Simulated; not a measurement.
# Ti6C: the cost of one run

Method: DFT PBE, scalar-relativistic, plane waves, PAW.

1 further run of the same task is left out (it didn't finish).

## 1. The system as given

Symmetry: Pmm2, No. 25, orthorhombic system. Conventional cell: a = 2.832 Å, b = 4.579 Å, c = 22.051 Å, α = 90.00°, β = 90.00°, γ = 90.00°. Around Ti (site symmetry mm2) lie 7 Ti at 2.64 to 3.00 Å. Ti (site symmetry mm2) has 12 Ti at 2.83 to 3.03 Å as nearest neighbours. Ti (site symmetry mm2) is surrounded by 11 Ti at 2.64 to 3.00 Å. Ti (site symmetry mm2) has 5 Ti at 2.56 to 2.83 Å as nearest neighbours. Ti (site symmetry mm2) has 2 C at 1.99 Å as nearest neighbours. Ti (site symmetry mm2) has 2 C at 2.29 Å and 1 Ti at 2.56 Å as nearest neighbours. Around C (site symmetry mm2) lie 4 Ti at 1.99 to 2.29 Å.

As a file:

```cif
data_structure
_symmetry_space_group_name_H-M 'P 1'
_symmetry_Int_Tables_number 1
_cell_length_a 2.8320
_cell_length_b 4.5793
_cell_length_c 22.0507
_cell_angle_alpha 90.000
_cell_angle_beta 90.000
_cell_angle_gamma 90.000
_cell_volume 285.97
loop_
_atom_site_label
_atom_site_type_symbol
_atom_site_fract_x
_atom_site_fract_y
_atom_site_fract_z
_atom_site_occupancy
Ti1 Ti 0.50000 0.00000 0.18140 1
Ti2 Ti 0.00000 0.50000 0.24135 1
Ti3 Ti 0.50000 0.00000 0.30130 1
Ti4 Ti 0.50000 0.50000 0.36258 1
Ti5 Ti 0.00000 0.00000 0.42082 1
Ti6 Ti 0.50000 0.50000 0.47847 1
C1 C 0.50000 0.00000 0.48430 1
```


## 4. Setting up the map

Atoms count from 1 in the order of the input.

C is moved over the surface cell; relaxed at each place: the height of the adsorbate's atoms; substrate rigid; the origin of the map has the adsorbate above Ti6.

The axes are (1) position of C7 along the first surface vector, from above Ti6: 6 values from 0.000 to 0.833, periodic; (2) position of C7 along the second surface vector, from above Ti6: 10 values from 0.0 to 0.9, periodic.

Relaxed at each point: the height of the adsorbate's atoms; substrate rigid. Points are written as (first, second).

The two vectors of the plane (Å): (2.832, 0.000, 0.000); (0.000, 4.579, 0.000).

(The set-up runs are not shown.)

## 5. Point (3/6, 0/10) of the map's two axes

Contents of input.yaml:

```yaml
crystal:
  lattice:
    - [2.8319727849, 0.0, 0.0]
    - [0.0, 4.5793473376, 0.0]
    - [0.0, 0.0, 22.0506931396]
  atoms:
    - { symbol: Ti, position: [0.5, 0.0, 0.1814001934] }
    - { symbol: Ti, position: [0.0, 0.5, 0.2413504045] }
    - { symbol: Ti, position: [0.5, 0.0, 0.3013006156] }
    - { symbol: Ti, position: [0.5, 0.5, 0.3625816749] }
    - { symbol: Ti, position: [0.0, 0.0, 0.4208168374] }
    - { symbol: Ti, position: [0.5, 0.5, 0.478474444] }
    - { symbol: C, position: [1.0, 0.5, 0.5419645117] }
basis:
  ecutwfc: 420
kpoints:
  mp_grid: { grid: [9, 6, 1] }
hamiltonian:
  xc: pbe
  pseudopotentials: { kind: paw, paw: { folder: soft_1 } }
scf:
  occupations: { method: gaussian, width: 0.1 }
output:
  forces: true
  eigenvalues: true
relax:
  adjacent_minimum: "off"
  f_tol: 0.025
  max_steps: 16
  constraints: [{ sites: [0, 1, 2, 3, 4, 5] }, { sites: [6], fix: xy }]
efield:
  axis: 3
  dipole_correction: true
  ramp_width: 0.04
```

Run with:

```
$ dft run input.yaml --threads 2 --pin off --max-ram 6144MiB --backend cpu --events-out ev --progress --plain --runs-dir out
```

Q: Estimate wall time and peak memory on 2 threads of Arm Neoverse N1, shared host.

About 2.4 min, with a peak of 0.58 GiB.
